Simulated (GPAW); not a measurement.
# InSnTe2 (R-3m) in GPAW: settings compared

One crystal, InSnTe2, is run at these levels: PBEsol, LDA; tasks: band structure.

Everything below comes from runs of GPAW 26.7.0. Logs are shortened: lines on timing, memory, paths and dates and some standing lists are left out, and cuts for length are marked. The log counts tension as positive stress, the text compression.

## 1. The crystal as given

The structure is trigonal, space group R-3m (No. 166). The conventional cell has a = 4.465 Å, b = 4.465 Å, c = 21.685 Å, α = 90.00°, β = 90.00°, γ = 120.00°. Around Te (site symmetry 3m) lie 3 In at 3.14 Å and 3 Sn at 3.16 Å. Sn (site symmetry -3m) has 6 Te at 3.16 Å as nearest neighbours. In (site symmetry -3m) is surrounded by 6 Te at 3.14 Å.

The cell comes from a database or a generator and needn't be the stable form of this composition.

## 2. Band structure, PBEsol

Contents of run.py:

```python
from ase import Atoms
from ase.dft.bandgap import bandgap
from ase.io import write
from ase.units import GPa
from gpaw import GPAW, PW, setup_paths

setup_paths.insert(0, '.')

atoms = Atoms(['Te', 'Te', 'Sn', 'In'],
              cell=[[2.2324307581, 1.2888944991, 7.2283403841],
                    [-2.2324307581, 1.2888944991, 7.2283403841],
                    [0.0, -2.5777889983, 7.2283403841]],
              scaled_positions=[[0.25087721, 0.25087721, 0.25087721],
                                [0.74912279, 0.74912279, 0.74912279],
                                [0.5, 0.5, 0.5],
                                [0.0, 0.0, 0.0]],
              pbc=True)

calc = GPAW(mode=PW(600),
            xc='PBEsol',
            kpts={'size': (5, 5, 5), 'gamma': True},
            occupations={'name': 'fermi-dirac', 'width': 0.05},
            nbands=33,
            convergence={'density': 1e-05, 'energy': 1e-05},
            maxiter=150,
            txt='gpaw.txt')
atoms.calc = calc
energy = atoms.get_potential_energy()
forces = atoms.get_forces()
stress = atoms.get_stress()
calc.write('gs.gpw')
write('result.traj', atoms)
print(f'Energy: {energy:.6f} eV')
print('Forces (eV/A):')
print(forces.round(4))
print('Stress (GPa):', (stress / GPa).round(3))
print('Fermi level:', round(calc.get_fermi_level(), 4), 'eV')
print(f'Gap: {bandgap(calc)[0]:.4f} eV, direct: {bandgap(calc, direct=True)[0]:.4f} eV')

path = atoms.cell.bandpath('GLB1,BZGX,QFP1Z,LP', npoints=100, eps=1e-4)
bs_calc = calc.fixed_density(kpts=path, symmetry='off', nbands=55,
                             convergence={'bands': 'CBM+6.0', 'eigenstates': 1e-6}, txt='bands.txt')
bs = bs_calc.band_structure()
bs.write('bs.json')
print(f'Gap on the path: {bandgap(bs_calc)[0]:.4f} eV')
```

Potentials or basis: PAW data sets generated in the run's folder for this functional, pw.

Started as:

```console
$ gpaw-setup -f PBEsol In Sn Te
$ OMP_NUM_THREADS=1 python run.py
```

gpaw.txt:

```text
__  _  _
 | _ |_)|_||  |
 |__||  | ||/\| - 26.7.0

Input parameters:
  mode=PW(ecut=600.0),
  convergence={'density': 1e-05, 'energy': 1e-05},
  kpts=MonkhorstPack(size=(5, 5, 5), gamma=True),
  maxiter=150,
  nbands=33,
  occupations=Occupations(name='fermi-dirac', width=0.05),
  xc=XC(name='PBEsol')

Diagonalizing LCAO Hamiltonian
Converting LCAO to pw mode

       Te

       Sn

       Te

       In

Atoms  # Å, Bohr magnetons
|   | symbol |         x |         y |         z |    initial magnetic moments |
|---|--------|-----------|-----------|-----------|-----------------------------|
| 0 |     Te | -0.000000 | -0.000000 |  5.440278 | ( 0.0000,  0.0000,  0.0000) |
| 1 |     Te | -0.000000 | -0.000000 | 16.244744 | ( 0.0000,  0.0000,  0.0000) |
| 2 |     Sn |  0.000000 | -0.000000 | 10.842511 | ( 0.0000,  0.0000,  0.0000) |
| 3 |     In |  0.000000 |  0.000000 |  0.000000 | ( 0.0000,  0.0000,  0.0000) |

Unit cell  # Å
| periodic |         x |         y |        z |  lengths |    angles |
|----------|-----------|-----------|----------|----------|-----------|
|      yes |  2.232431 |  1.288894 | 7.228340 | 7.674236 | 33.823620 |
|      yes | -2.232431 |  1.288894 | 7.228340 | 7.674236 | 33.823620 |
|      yes |  0.000000 | -2.577789 | 7.228340 | 7.674236 | 33.823620 |

Number of symmetries: 12
Symmetry operations  # r_c * U_cc + t_c -> r_c
|    | kind |            matrix            |
|----|------|------------------------------|
|  0 |  E   |  1, 0, 0,  0, 1, 0,  0, 0, 1 |
|  1 |  σ   |  1, 0, 0,  0, 0, 1,  0, 1, 0 |
|  2 |  σ   |  0, 1, 0,  1, 0, 0,  0, 0, 1 |
|  3 |  C3  |  0, 1, 0,  0, 0, 1,  1, 0, 0 |
|  4 |  C3  |  0, 0, 1,  1, 0, 0,  0, 1, 0 |
|  5 |  σ   |  0, 0, 1,  0, 1, 0,  1, 0, 0 |
|  6 |  C2  |  0, 0,-1,  0,-1, 0, -1, 0, 0 |
|  7 |  S6  |  0, 0,-1, -1, 0, 0,  0,-1, 0 |
|  8 |  S6  |  0,-1, 0,  0, 0,-1, -1, 0, 0 |
|  9 |  C2  |  0,-1, 0, -1, 0, 0,  0, 0,-1 |
| 10 |  C2  | -1, 0, 0,  0, 0,-1,  0,-1, 0 |
| 11 |  i   | -1, 0, 0,  0,-1, 0,  0, 0,-1 |

BZ-sampling:
  Number of BZ points: 125
  Number of IBZ points: 19

  Monkhorst-Pack size: [5, 5, 5]
  Monkhorst-Pack shift: [0, 0, 0]

K-points  # in reciprocal-cell coordinates
|     |                                coordinates |     weight |
|-----|--------------------------------------------|------------|
|   0 | (  0.00000000,   0.00000000,   0.00000000) | 0.00800000 |
|   1 | (  0.20000000,   0.00000000,  -0.20000000) | 0.04800000 |
|   2 | (  0.20000000,   0.00000000,   0.00000000) | 0.04800000 |
|   3 | (  0.20000000,   0.20000000,  -0.20000000) | 0.04800000 |
|   4 | (  0.20000000,   0.20000000,   0.00000000) | 0.04800000 |
|   5 | (  0.20000000,   0.20000000,   0.20000000) | 0.01600000 |
|   6 | (  0.40000000,  -0.20000000,  -0.20000000) | 0.04800000 |
|   7 | (  0.40000000,   0.00000000,  -0.40000000) | 0.04800000 |
|   8 | (  0.40000000,   0.00000000,  -0.20000000) | 0.09600000 |
|   9 | (  0.40000000,   0.00000000,   0.00000000) | 0.04800000 |
| ... |                                            |            |
|  18 | (  0.40000000,   0.40000000,   0.40000000) | 0.01600000 |

Plane wave coefficients: 4177
Cutoff: 600.0 eV

Spin-components: 1 (collinear spins)
Bands:           33
Projectors:      22
Spin-degeneracy: 2
Datatype:        complex128

Parallelization:
  kpt:    1
  domain: 1
  band:   1

Density:
  Valence electrons: 39.0
  Components: 1
  Grid points: [45 45 45]
  Charge: 0.0  # |e|

Potential:
  Grid points: [45 45 45]

species:
  Te:
    name:    Tellurium
    Z:       52.0
    valence: 6
    core:    46
    charge:  0.0  # [|e|]
    compensation charges:
      type: gauss
      rc: 0.36  # [Å]
      lmax: 2
    cutoffs:
      filter: 2.09  # [Å]
      core: 3.17  # [Å]
    projectors
    | kind |    occ | energy [eV] | rcut [Å] |
    |------|--------|-------------|----------|
    |   5s |  2.000 |     -15.132 |    1.180 |
    |   5p |  4.000 |      -5.970 |    1.196 |
    |    s |        |      12.080 |    1.180 |
    |    p |        |      21.241 |    1.196 |
    |    d |        |       0.000 |    1.238 |

    Using partial waves for Te as LCAO basis

  Sn:
    name:    Tin
    Z:       50.0
    valence: 14
    core:    36
    charge:  0.0  # [|e|]
    compensation charges:
      type: gauss
      rc: 0.38  # [Å]
      lmax: 2
    cutoffs:
      filter: 2.23  # [Å]
      core: 2.35  # [Å]
    projectors
    | kind |    occ | energy [eV] | rcut [Å] |
    |------|--------|-------------|----------|
    |   5s |  2.000 |     -10.584 |    1.201 |
    |   5p |  2.000 |      -3.711 |    1.270 |
    |   4d | 10.000 |     -25.798 |    1.185 |
    |    s |        |      16.628 |    1.201 |
    |    p |        |      23.501 |    1.270 |
    |    d |        |       1.413 |    1.185 |

    Using partial waves for Sn as LCAO basis

  In:
    name:    Indium
    Z:       49.0
    valence: 13
    core:    36
    charge:  0.0  # [|e|]
    compensation charges:
      type: gauss
      rc: 0.36  # [Å]
      lmax: 2
    cutoffs:
      filter: 2.09  # [Å]
      core: 2.48  # [Å]
    projectors
    | kind |    occ | energy [eV] | rcut [Å] |
    |------|--------|-------------|----------|
    |   5s |  2.000 |      -8.248 |    1.185 |
    |   5p |  1.000 |      -2.521 |    1.244 |
    |   4d | 10.000 |     -18.596 |    1.148 |
    |    s |        |      18.964 |    1.185 |
    |    p |        |      24.691 |    1.244 |
    |    d |        |       8.615 |    1.148 |

    Using partial waves for In as LCAO basis

Reference energy: -697262.329725  # eV

eigensolver:
  PPCG
  Converge bands: occupied
  niter=2

density mixing:
  MSR1-Mixer
  Pratt-step length: 0.05
  Maximum mixing coefficient: 0.75
  Old densities: 10
  SVD Regularization: 0.005
  Good broyden scale: 1.0
  Trust region scale: 1.0
  Backstep threshold: 4.0
  History deletion threshold: 6.0
  Fourier metric: weight=20.0, sigma=0.015

occupation numbers:
  Fermi-Dirac:
    width: 0.0500  # eV

poisson solver:
  ecut: 4800.0  # eV

xc functional:
  name: PBEsol with 2 nearest neighbor stencil

convergence criteria:
[... 6 lines left out ...]
|iter     | |      energy | eigst |  dens |
|---------|-|-------------|-------|-------|
|iter:   1| |  -16.005999 | -0.11 |       |
|iter:   2| |  -15.999929 | -2.18 | -1.49 |
|iter:   3| |  -15.926751 | -2.55 | -1.52 |
|iter:   4| |  -15.927729 | -3.53 | -2.09 |
|iter:   5| |  -15.925250 | -4.40 | -2.49 |
|iter:   6| |  -15.925164 | -5.19 | -2.75 |
|iter:   7| |  -15.925171c| -6.34 | -3.39 |
|iter:   8| |  -15.925171c| -7.54c| -4.14 |
|iter:   9| |  -15.925171c| -7.79c| -4.71 |
|iter:  10| |  -15.925171c| -8.30c| -5.74c|

Converged in 10 steps
Energy contributions relative to reference atoms: (reference = -697262.329725)

Energy contributions:
  Kinetic:          25.286766
  Coulomb:         -25.616224
  Zero:              0.411230
  External:          0.000000
  Xc:              -15.995595
  Entropy:          -0.022696
  Spinorbit:         0.000000
  ----------------------------
  Free energy:     -15.936519
  Extrapolated:    -15.925171

dipole moment: (-0.000000, 0.000000, -73.211308)  # |e|*Ang

Fermi level: 5.767
Eigenvalues  # (at kpt = [0.000, 0.000, 0.000])
| band index |      eig [eV] | occ [0-2] |
|------------|---------------|-----------|
|          0 |       -15.641 |     2.000 |
|        ... |               |           |
|         11 |        -5.313 |     2.000 |
|         12 |        -1.544 |     2.000 |
|         13 |         2.478 |     2.000 |
|         14 |         4.168 |     2.000 |
|         15 |         4.168 |     2.000 |
|         16 |         4.231 |     2.000 |
[... 8 lines left out ...]
|         25 |        10.376 |     0.000 |
|         26 |        11.157 |     0.000 |
|        ... |               |           |
|         32 |        15.389 |     0.000 |

No gap
No difference between direct/indirect transitions

Forces  # eV/Ang
|       x |        y |        z |
|---------|----------|----------|
| 0.00000 |  0.00000 | -0.00559 |  # Te   0
| 0.00000 | -0.00000 |  0.00559 |  # Te   1
| 0.00000 |  0.00000 |  0.00000 |  # Sn   2
| 0.00000 |  0.00000 |  0.00000 |  # In   3

Stress tensor  # eV/Ang^3
|        x |        y |        z |
|----------|----------|----------|
| 0.012783 | 0.000000 | 0.000000 |
| 0.000000 | 0.012783 | 0.000000 |
| 0.000000 | 0.000000 | 0.009914 |

# Writing to gs.gpw (mode='')
```

It took 11 min on 1 thread of Arm Neoverse V2, shared host; peak memory 0.86 GiB.

What came out:

| Property | Result |
| --- | --- |
| Free energy | -15.9365 eV |
| Pressure | -1.9 GPa |
| Largest force | 0.006 eV/Å |
| Band gap along the path | none (metal or under the smearing width) |

Forces on the atoms (eV/Å):
```
Te   0.000  0.000 -0.006
Te   0.000  0.000  0.006
Sn   0.000  0.000  0.000
In   0.000  0.000  0.000
```

Levels at the corners of the path, in eV from the Fermi level:
```
point  band 15  band 16  band 17  band 18  band 19  band 20  band 21  band 22  band 23  band 24
    Γ    -1.60    -1.60    -1.54    -1.30    -1.30     0.72     1.27     1.29     1.29     4.47
    L    -3.52    -3.37    -2.59    -2.35    -1.68    -1.35     3.14     3.20     3.56     4.18
   B1    -4.05    -3.98    -2.72    -2.60    -1.13    -0.72     2.53     2.70     3.73     4.32
    B    -4.05    -3.98    -2.72    -2.60    -1.13    -0.72     2.53     2.70     3.73     4.32
    Z    -1.56    -1.56    -1.44    -1.44    -0.28     0.09     2.03     2.03     2.51     2.73
    Γ    -1.60    -1.60    -1.54    -1.30    -1.30     0.72     1.27     1.29     1.29     4.47
    X    -4.36    -3.61    -3.18    -2.33    -1.42    -0.03     1.64     3.28     3.54     4.63
    Q    -4.36    -3.61    -3.18    -2.33    -1.42    -0.03     1.64     3.28     3.54     4.63
    F    -4.75    -3.16    -3.11    -1.28    -1.26     0.78     1.33     1.37     1.43     2.77
   P1    -4.30    -3.08    -2.91    -1.92    -1.49     0.21     1.39     1.68     2.82     2.92
    Z    -1.56    -1.56    -1.44    -1.44    -0.28     0.09     2.03     2.03     2.51     2.73
    L    -3.52    -3.37    -2.59    -2.35    -1.68    -1.35     3.14     3.20     3.56     4.18
    P    -4.30    -3.08    -2.91    -1.92    -1.49     0.21     1.39     1.68     2.82     2.92
```

Caveat: spin-orbit coupling is left out, which moves the levels of the heavy elements; the program warned that so skewed a cell can give wrong results.

## 3. Band structure, LDA

Edit run.py of step 2 so:

```diff
@@ -4,5 +4,3 @@
 from ase.units import GPa
-from gpaw import GPAW, PW, setup_paths
-
-setup_paths.insert(0, '.')
+from gpaw import GPAW, PW
 
@@ -19,3 +17,3 @@
 calc = GPAW(mode=PW(600),
-            xc='PBEsol',
+            xc='LDA',
             kpts={'size': (5, 5, 5), 'gamma': True},
```

Potentials or basis: the program's PAW data sets (release 1.2.1) made for this functional, pw.

Started as:

```console
$ OMP_NUM_THREADS=1 python run.py
```

gpaw.txt:

```text
__  _  _
 | _ |_)|_||  |
 |__||  | ||/\| - 26.7.0

Input parameters:
  mode=PW(ecut=600.0),
  convergence={'density': 1e-05, 'energy': 1e-05},
  kpts=MonkhorstPack(size=(5, 5, 5), gamma=True),
  maxiter=150,
  nbands=33,
  occupations=Occupations(name='fermi-dirac', width=0.05),
  xc=XC(name='LDA')

Diagonalizing LCAO Hamiltonian
Converting LCAO to pw mode

       Te

       Sn

       Te

       In

Atoms  # Å, Bohr magnetons
|   | symbol |         x |         y |         z |    initial magnetic moments |
|---|--------|-----------|-----------|-----------|-----------------------------|
| 0 |     Te | -0.000000 | -0.000000 |  5.440278 | ( 0.0000,  0.0000,  0.0000) |
| 1 |     Te | -0.000000 | -0.000000 | 16.244744 | ( 0.0000,  0.0000,  0.0000) |
| 2 |     Sn |  0.000000 | -0.000000 | 10.842511 | ( 0.0000,  0.0000,  0.0000) |
| 3 |     In |  0.000000 |  0.000000 |  0.000000 | ( 0.0000,  0.0000,  0.0000) |

Unit cell  # Å
[... 190 lines left out ...]
|iter:   9| |  -16.959157c| -7.99c| -4.76 |
|iter:  10| |  -16.959157c| -8.49c| -5.79c|

Converged in 10 steps
Energy contributions relative to reference atoms: (reference = -696974.869519)

Energy contributions:
  Kinetic:          23.797587
  Coulomb:         -24.200235
  Zero:              0.377200
  External:          0.000000
  Xc:              -16.922313
  Entropy:          -0.022792
  Spinorbit:         0.000000
  ----------------------------
  Free energy:     -16.970553
  Extrapolated:    -16.959157

dipole moment: (-0.000000, 0.000000, -73.574349)  # |e|*Ang

Fermi level: 5.558
Eigenvalues  # (at kpt = [0.000, 0.000, 0.000])
| band index |      eig [eV] | occ [0-2] |
|------------|---------------|-----------|
|          0 |       -15.784 |     2.000 |
|        ... |               |           |
|         11 |        -5.532 |     2.000 |
|         12 |        -1.762 |     2.000 |
|         13 |         2.178 |     2.000 |
|         14 |         3.999 |     2.000 |
|         15 |         3.999 |     2.000 |
|         16 |         4.061 |     2.000 |
[... 8 lines left out ...]
|         25 |        10.149 |     0.000 |
|         26 |        11.069 |     0.000 |
|        ... |               |           |
|         32 |        14.947 |     0.000 |

No gap
No difference between direct/indirect transitions

Forces  # eV/Ang
|       x |        y |        z |
|---------|----------|----------|
| 0.00000 |  0.00000 | -0.00426 |  # Te   0
| 0.00000 | -0.00000 |  0.00426 |  # Te   1
| 0.00000 |  0.00000 | -0.00000 |  # Sn   2
| 0.00000 |  0.00000 |  0.00000 |  # In   3

Stress tensor  # eV/Ang^3
|        x |        y |        z |
|----------|----------|----------|
| 0.020424 | 0.000000 | 0.000000 |
| 0.000000 | 0.020424 | 0.000000 |
| 0.000000 | 0.000000 | 0.017624 |

# Writing to gs.gpw (mode='')
```

stdout:

```text
<dir> UserWarning: The angles between your unit-cell vectors are 33.8, 33.8 and 33.8 degrees.  Results may be wrong!  Please Niggli-reduce your unit-cell so that the angles are closer to 90 degrees:

  from ase.build import niggli_reduce
  niggli_reduce(atoms)

  warnings.warn(
Energy: -16.959157 eV
Forces (eV/A):
[[ 0.      0.     -0.0043]
 [ 0.     -0.      0.0043]
 [ 0.      0.     -0.    ]
 [ 0.      0.      0.    ]]
Stress (GPa): [3.272 3.272 2.824 0.    0.    0.   ]
Fermi level: 5.558 eV
Gap: 0.0000 eV, direct: 0.0000 eV
Gap on the path: 0.0000 eV
```

Run time: 11 min. Hardware: 1 thread of Arm Neoverse V2, shared host; peak memory 0.86 GiB.

Results:

```
Free energy             : -16.9706 eV
Pressure                : -3.1 GPa
Largest force           : 0.004 eV/Å
Band gap along the path : none (metal or under the smearing width)
```

Forces in eV/Å, atoms in the order of the input:
```
Te   0.000  0.000 -0.004
Te   0.000  0.000  0.004
Sn   0.000  0.000  0.000
In   0.000  0.000  0.000
```

Stress tensor (GPa, compression positive):
```
-3.27  0.00  0.00
 0.00 -3.27  0.00
 0.00  0.00 -2.82
```

Levels at the corners of the path, in eV from the Fermi level:
```csv
point,band 15,band 16,band 17,band 18,band 19,band 20,band 21,band 22,band 23,band 24
Γ,-1.56,-1.56,-1.50,-1.25,-1.25,0.74,1.23,1.31,1.31,4.45
L,-3.47,-3.31,-2.54,-2.30,-1.66,-1.36,3.14,3.21,3.61,4.20
B1,-3.99,-3.92,-2.68,-2.55,-1.11,-0.71,2.53,2.70,3.73,4.35
B,-3.99,-3.92,-2.68,-2.55,-1.11,-0.71,2.53,2.70,3.73,4.35
Z,-1.51,-1.51,-1.39,-1.39,-0.28,0.07,2.05,2.05,2.50,2.74
Γ,-1.56,-1.56,-1.50,-1.25,-1.25,0.74,1.23,1.31,1.31,4.45
X,-4.30,-3.55,-3.13,-2.28,-1.40,-0.02,1.65,3.28,3.54,4.65
Q,-4.30,-3.55,-3.13,-2.28,-1.40,-0.02,1.65,3.28,3.54,4.65
F,-4.80,-3.11,-3.06,-1.22,-1.20,0.81,1.29,1.39,1.45,2.89
P1,-4.28,-3.03,-2.87,-1.86,-1.43,0.21,1.41,1.70,2.82,3.04
Z,-1.51,-1.51,-1.39,-1.39,-0.28,0.07,2.05,2.05,2.50,2.74
L,-3.47,-3.31,-2.54,-2.30,-1.66,-1.36,3.14,3.21,3.61,4.20
P,-4.28,-3.03,-2.87,-1.86,-1.43,0.21,1.41,1.70,2.82,3.04
```

Caveat: spin-orbit coupling is left out, which moves the levels of the heavy elements; the program warned that so skewed a cell can give wrong results.

## 4. For comparison

An earlier run on the cell as given: functional PBEsol; potentials or basis PAW data sets generated in the run's folder for this functional; cutoff 600 eV; basis pw; k mesh 7 × 7 × 7; occupations fermi-dirac, width 0.05 eV; no spin polarisation.

* Pressure: -1.8 GPa
* Largest force: 0.021 eV/Å
* Band gap on the k mesh: none (metal or under the smearing width)
